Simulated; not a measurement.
# Al3Ni5: densities and their differences

Aim: see in Al3Ni5 how the density differs from that of free atoms, which states sit where, how the density follows a moved atom, how expansion changes the bonding charge, how the functional moves the density and how charge passes between sublattices. The geometry is as listed and is not relaxed.

Computed with an electronic-structure code (DFT PBE, scalar-relativistic, plane waves, PAW, unless a step's input says otherwise).

**1. The starting structure**

Symmetry: Cmmm, No. 65, orthorhombic system. The conventional cell has a = 6.556 Å, b = 7.401 Å, c = 3.725 Å, α = 90.00°, β = 90.00°, γ = 90.00°. Al (site symmetry mmm) is surrounded by 8 Ni at 2.37 to 2.47 Å. Al (site symmetry m2m) has 10 Ni at 2.44 to 2.53 Å and 2 Al at 2.78 Å as nearest neighbours. Ni (site symmetry mmm) has 8 Ni at 2.47 to 2.60 Å and 4 Al at 2.48 Å as nearest neighbours. Ni (site symmetry 2/m) has 6 Al at 2.47 to 2.49 Å and 6 Ni at 2.47 to 2.63 Å as nearest neighbours. Around Ni (site symmetry 2mm) lie 6 Al at 2.37 to 2.53 Å and 6 Ni at 2.60 to 2.63 Å.

Structure file:

```cif
data_structure
_symmetry_space_group_name_H-M 'P 1'
_symmetry_Int_Tables_number 1
_cell_length_a 4.9435
_cell_length_b 4.9435
_cell_length_c 3.7253
_cell_angle_alpha 90.000
_cell_angle_beta 90.000
_cell_angle_gamma 96.931
_cell_volume 90.37
loop_
_atom_site_label
_atom_site_type_symbol
_atom_site_fract_x
_atom_site_fract_y
_atom_site_fract_z
_atom_site_occupancy
Al1 Al 0.50000 0.50000 0.00000 1
Al2 Al 0.77874 0.22126 0.50000 1
Al3 Al 0.22126 0.77874 0.50000 1
Ni1 Ni 0.00000 0.00000 0.00000 1
Ni2 Ni 0.00000 0.50000 0.00000 1
Ni3 Ni 0.50000 0.00000 0.00000 1
Ni4 Ni 0.27589 0.27589 0.50000 1
Ni5 Ni 0.72411 0.72411 0.50000 1
```

The structure comes from the Materials Project (structure only).

**2. Self-consistent density**

Input file input.yaml:

```yaml
crystal:
  lattice:
    - [3.2778494058, -3.7004715487, 0.0]
    - [3.2778494058, 3.7004715487, 0.0]
    - [0.0, 0.0, 3.72527337]
  atoms:
    - { symbol: Al, position: [0.5, 0.5, 0.0] }
    - { symbol: Al, position: [0.77873701, 0.22126299, 0.5] }
    - { symbol: Al, position: [0.22126299, 0.77873701, 0.5] }
    - { symbol: Ni, position: [0.0, 0.0, 0.0] }
    - { symbol: Ni, position: [0.0, 0.5, 0.0] }
    - { symbol: Ni, position: [0.5, 0.0, 0.0] }
    - { symbol: Ni, position: [0.27589205, 0.27589205, 0.5] }
    - { symbol: Ni, position: [0.72410795, 0.72410795, 0.5] }
basis:
  ecutwfc: 500
  fft_grid_basis: typed
kpoints:
  mp_grid: { grid: [8, 8, 10] }
hamiltonian:
  xc: pbe
scf:
  occupations: { method: gaussian, width: 0.05 }
output:
  forces: true
  stress: true
  eigenvalues: true
  bader: true
  write_density: true
  volumetric_format: npy
  elf: true
```

Command:

```sh
> dft run input.yaml --threads 2 --pin off --max-ram 4096MiB --backend cpu --events-out ev --progress --plain --runs-dir out
```

The program printed, shortened:

```text
Warning: RAYON_NUM_THREADS=2 ignored (pool sized by the plan → 2); use --threads N
[...]
Pseudopotentials: kind: paw
Pseudopotential: Al, paw, valence charge 3, recommended cutoff 420 eV (normal), Al.paw
Pseudopotential: Ni, paw, valence charge 18, recommended cutoff 420 eV (normal), Ni.paw
Functional definition: PBE
[...]
Crystal: 8 atoms, lattice volume = 90.372 Å³
Basis set: ecut = 500 eV, 2291 PW (Γ), exchange–correlation on 80×80×60 points (8 copies of the dense FFT grid, shifted against one another)
Bands: 60, of which v1, the nominal top of the filled ones, is band 50 counted from 1 (49 counted from 0)
Symmetry: 8 space group operations
Space group: Cmmm (ITA 65), of the structure as read, at distance tolerance 4.5e-5 Å
[...]
  atom   6  Ni     0.00000000    -0.00000000     0.00000000
  atom   7  Ni     0.04282786    -0.00000000     0.00000000
  atom   8  Ni    -0.04282786     0.00000000    -0.00000000
[...]
--- Stress (GPa, compression-positive) ---
        7.175093       0.000000      -0.000000
        0.000000       6.665121       0.000000
       -0.000000       0.000000       6.714047
  P = ⅓ Tr σ = 6.8514 GPa (68.514 kbar)
--- Band table (eV; the first three rows and the last of 126) ---
[...]
--- Bader charges: 8 sites ---
  site symbol  charge [e]  shift [e]
     0     Al      1.8234     0.0000
     1     Al      1.8457     0.0007
     2     Al      1.8457     0.0007
     3     Ni     -0.6871     0.0004
     4     Ni     -1.0813     0.0004
     5     Ni     -1.0813     0.0004
     6     Ni     -1.3326     0.0002
     7     Ni     -1.3326     0.0002
  estimated error of the sums over rays = 8.2e-4 e
```

It took 1.7 min on 2 threads of Intel Xeon Platinum 8259CL at 2.50GHz (Skylake/Cascade Lake), shared host; peak memory 0.86 GiB.

**3. The fields of the base run**

The maps below are laid out on this run's own conventional cell (a, b, c = 6.556, 7.401, 3.725 Å).

Density in a lattice plane of the grid's cell (edges 6.56 and 7.40 Å, at 0.000 of the third edge), which holds Al and Ni.

Ten even steps from '0' (0.07 e/Å³) to '9' (59.91 e/Å³):
```
3100000000000000000001
0000000000000000000000
0000000000000000000000
0000022000000000220000
0000277200000002772000
0000022000000000220000
0000000000000000000000
0000000000000000000000
0000000000131000000000
0000000000494000000000
0000000000131000000000
0000000000000000000000
0000000000000000000000
0000022000000000220000
0000277200000002772000
0000022000000000220000
0000000000000000000000
0000000000000000000000
3100000000000000000001
9400000000000000000004
```
Columns run along the first of these edges and rows up along the second, over one cell in 22 and 20 even steps from the bottom left corner. Atoms in the plane (fractional): Al at (0.00, 0.50), Al at (0.50, 0.00), Ni at (0.00, 0.00), Ni at (0.50, 0.50), Ni at (0.25, 0.25), Ni at (0.75, 0.75), Ni at (0.25, 0.75), Ni at (0.75, 0.25).

ELF in the same plane.

Values, 12 rows by 10 columns:
```
0.30 0.19 0.24 0.31 0.44 0.09 0.44 0.31 0.24 0.19
0.25 0.25 0.25 0.26 0.29 0.40 0.29 0.26 0.25 0.25
0.31 0.19 0.50 0.50 0.19 0.31 0.19 0.50 0.50 0.19
0.40 0.29 0.26 0.25 0.25 0.25 0.25 0.25 0.26 0.29
0.09 0.44 0.31 0.24 0.19 0.30 0.19 0.24 0.31 0.44
0.13 0.15 0.41 0.22 0.29 0.73 0.29 0.22 0.41 0.15
0.09 0.44 0.31 0.24 0.19 0.30 0.19 0.24 0.31 0.44
0.40 0.29 0.26 0.25 0.25 0.25 0.25 0.25 0.26 0.29
0.31 0.19 0.50 0.50 0.19 0.31 0.19 0.50 0.50 0.19
0.25 0.25 0.25 0.26 0.29 0.40 0.29 0.26 0.25 0.25
0.30 0.19 0.24 0.31 0.44 0.09 0.44 0.31 0.24 0.19
0.73 0.29 0.22 0.41 0.15 0.13 0.15 0.41 0.22 0.29
```
Columns run along the first of these edges and rows up along the second, over one cell in 10 and 12 even steps from the bottom left corner. Atoms in the plane (fractional): Al at (0.00, 0.50), Al at (0.50, 0.00), Ni at (0.00, 0.00), Ni at (0.50, 0.50), Ni at (0.25, 0.25), Ni at (0.75, 0.75), Ni at (0.25, 0.75), Ni at (0.75, 0.25).

Both are smooth fields of the valence electrons: close to the nuclei they are not physical.

The highest ELF values outside the cores: 0.55 beside Al, off the lines to its neighbours, 1.0 Å from Al.

The reference for the deformation density is the superposition of neutral spherical atoms (taken from a run stopped after its first cycle, not shown).

Deformation density: the crystal less neutral atoms. These are valence pseudo-densities (PAW): inside the atomic spheres they are not the true ones.

Deformation density in a lattice plane of the grid's cell (edges 4.94 and 4.94 Å, at 0.000 of the third edge), which holds Al and Ni.

Ten even steps from '0' (-87.05 × 10⁻³ e/Å³) to '9' (244.14 × 10⁻³ e/Å³):
```
542222322137886322222379
013222222234564222222364
122222222233332222222222
222222222223332222222222
333222222222222222222222
222222222222222222222222
222222221111111122222222
113322221100000112222244
665333221000000012233478
986433221000000012233468
687433221000000012233356
144222221100000112222331
222222222111111112222222
222222222222222222222222
322222222222222222222233
222222222223332222222222
122222222223333222222222
046322222246543222222231
597322222368873122322224
961022322137973122322016
```
Columns run along the first of these edges and rows up along the second, over one cell in 24 and 20 even steps from the bottom left corner. Atoms in the plane (fractional): Al at (0.50, 0.50), Ni at (0.00, 0.00), Ni at (0.00, 0.50), Ni at (0.50, 1.00).

**What does the deformation density say about the bonding?**

Al–Ni (2.37 Å): Δρ is +0.03 e/Å³ at the midpoint.
Ni–Ni (2.47 Å): Δρ is +0.02 e/Å³ at the midpoint.
Al–Al (2.78 Å): Δρ is about zero at the midpoint.
Outside the cores the largest gain is 0.05 e/Å³, at the edge of the Ni core regions, and the largest loss 0.05 e/Å³, at the edge of the Al core regions.
The rearranged charge, half the integral of |Δρ|, is about 0.11 e an atom.
Bader charges: Al +1.84 and Ni −1.33 to −0.69 e.

**Does the calculation give a gap?**

It is a metal at this level of theory.

**4. Energy-resolved densities and projections**

The windows are set from the levels of the base run, in eV from its Fermi level.

input.yaml, as its differences from that of step 2:

```diff
@@ -23,9 +23,26 @@
   occupations: { method: gaussian, width: 0.05 }
+  n_extra_bands: 8
 output:
   forces: true
-  stress: true
+  stress: false
   eigenvalues: true
-  bader: true
-  write_density: true
+  bader: false
+  write_density: false
   volumetric_format: npy
-  elf: true
+  band_densities:
+    - { e_range: [-0.25, 0.25] }
+    - { e_range: [-1.2, 0.0] }
+    - { e_range: [0.0, 1.2] }
+    - { e_range: [-10.96, -7.29] }
+    - { e_range: [-7.29, -3.65] }
+  dos:
+    e_range: [-30, 8]
+    de: 0.02
+    method: { smearing: { sigma: 0.03, scheme: gaussian } }
+    projected: { site_lists: { Al: [Al], Ni: [Ni] } }
+checkpoint:
+  read: start.run
+  write: ck
+  compress: false
+  write_wavefunctions: false
+  write_every: 100000
```

Command:

```sh
> dft run input.yaml --threads 2 --pin off --max-ram 4096MiB --backend cpu --events-out ev --progress --plain --runs-dir out
```

The program printed, shortened:

```text
Warning: RAYON_NUM_THREADS=2 ignored (pool sized by the plan → 2); use --threads N
scf.n_extra_bands = 8 over 50 filled bands (N_el = 99.0): the run solves 58 bands
[...]
Pseudopotentials: kind: paw
Pseudopotential: Al, paw, valence charge 3, recommended cutoff 420 eV (normal), Al.paw
Pseudopotential: Ni, paw, valence charge 18, recommended cutoff 420 eV (normal), Ni.paw
Functional definition: PBE
[...]
Crystal: 8 atoms, lattice volume = 90.372 Å³
[...]
--- Band densities, each state counted as filled ---
  window                                       electrons  max residual (eV)  cut levels
  e_range: [-0.25, 0.25]                        1.934375             1.3e-4           0
  e_range: [-1.2, 0]                            9.259375             2.4e-6           0
  e_range: [0, 1.2]                             3.975000             1.3e-4           0
  e_range: [-10.96, -7.29]                      3.175000             1.6e-6           0
  e_range: [-7.29, -3.65]                      11.440625             1.7e-6           0
```

Wall time 51 s (2 threads of Intel Xeon Platinum 8259CL at 2.50GHz (Skylake/Cascade Lake), shared host); peak memory 0.85 GiB.

```csv
window (eV from the Fermi level),what it holds,electrons a cell,main Löwdin character
−11.0 to −7.3 eV,the lower third of the occupied valence band,3.17,"Al 3s (35 %), Ni 4s (30 %) and Al 3p (30 %)"
−7.3 to −3.6 eV,the middle third of the occupied valence band,11.44,"Ni 3d (45 %), Al 3p (30 %) and Al 3s (15 %)"
−1.2 to 0.0 eV,the filled states just under the Fermi level,9.26,Ni 3d (90 %)
−0.25 to +0.25 eV,the states at the Fermi level,1.93,Ni 3d (70 %) and Al 3p (25 %)
0.0 to +1.2 eV,the empty states just over the Fermi level,3.98,Ni 3d (60 %) and Al 3p (30 %)
```

Density of the states at the Fermi level, scaled to one electron a cell, in a lattice plane of the grid's cell (edges 4.94 and 4.94 Å, at 0.000 of the third edge), which holds Al and Ni.

Ten even steps from ' ' (0.00 1/Å³) to '@' (0.63 1/Å³):
```
++--..              ..--==--                ..==
....                                            
                                                
                                                
                                                
                                                
                                                
....                                            
++--..                                        --
%%++..                                      ..++
++--                                        ..--
..                                            ..
                                                
                                                
                                                
                                                
                                                
..                                            ..
++==..                --==--..              ..--
@@**::              ::**%%**::              ::**
```
Columns run along the first of these edges and rows up along the second, over one cell in 24 and 20 even steps from the bottom left corner. Atoms in the plane (fractional): Al at (0.50, 0.50), Ni at (0.00, 0.00), Ni at (0.00, 0.50), Ni at (0.50, 1.00).

Löwdin projections on the PAW files' atomic orbitals give Ni 3d (70 %) and Al 3p (25 %). In space (atomic cells sized by Bader volumes) the density divides as Ni about 95 % and Al little. It nearly vanishes midway along Ni–Ni contacts. The states are tightly held on the atoms.

**5. Moving Ni7 by 0.05 Å**

The shift is (-0.015, -0.046, -0.014) Å; all periodic copies of the atom move with it.

input.yaml, as its differences from that of step 2:

```diff
@@ -12,3 +12,3 @@
     - { symbol: Ni, position: [0.5, 0.0, 0.0] }
-    - { symbol: Ni, position: [0.27589205, 0.27589205, 0.5] }
+    - { symbol: Ni, position: [0.2798533687, 0.2675185698, 0.4961340274] }
     - { symbol: Ni, position: [0.72410795, 0.72410795, 0.5] }
@@ -30,2 +30 @@
   volumetric_format: npy
-  elf: true
```

Command:

```sh
> dft run input.yaml --threads 2 --pin off --max-ram 4096MiB --backend cpu --events-out ev --progress --plain --runs-dir out
```

The program printed, shortened:

```text
Warning: RAYON_NUM_THREADS=2 ignored (pool sized by the plan → 2); use --threads N
[...]
Pseudopotentials: kind: paw
Pseudopotential: Al, paw, valence charge 3, recommended cutoff 420 eV (normal), Al.paw
Pseudopotential: Ni, paw, valence charge 18, recommended cutoff 420 eV (normal), Ni.paw
Functional definition: PBE
[...]
Crystal: 8 atoms, lattice volume = 90.372 Å³
[...]
       -0.147621       0.014401       6.660321
  P = ⅓ Tr σ = 6.9169 GPa (69.169 kbar)
--- Band table (eV; the first three rows and the last of 324) ---
[...]
--- Bader charges: 8 sites ---
  site symbol  charge [e]  shift [e]
     0     Al      1.8138     0.0000
     1     Al      1.8492     0.0007
     2     Al      1.8420     0.0009
     3     Ni     -0.6826     0.0004
     4     Ni     -1.1022     0.0003
     5     Ni     -1.0644     0.0004
     6     Ni     -1.3173     0.0002
     7     Ni     -1.3387     0.0002
  estimated error of the sums over rays = 7.8e-4 e
```

It took 3 min on 2 threads of Intel Xeon Platinum 8259CL at 2.50GHz (Skylake/Cascade Lake), shared host; peak memory 1.6 GiB.

Change of the density less the rigid motion of the neutral atom's own density.

About 0.05 e is rearranged in the cell. The largest gain outside the cores, 0.01 e/Å³, lies 1.0 Å from a Ni nucleus, and the largest loss, 0.01 e/Å³, at the edge of the Ni core regions.

The force on it changes by 0.45 eV/Å along the move, against it: a stiffness of about 9 eV/Å² for this sublattice shift.

(Part 1 of 3 ends here.)
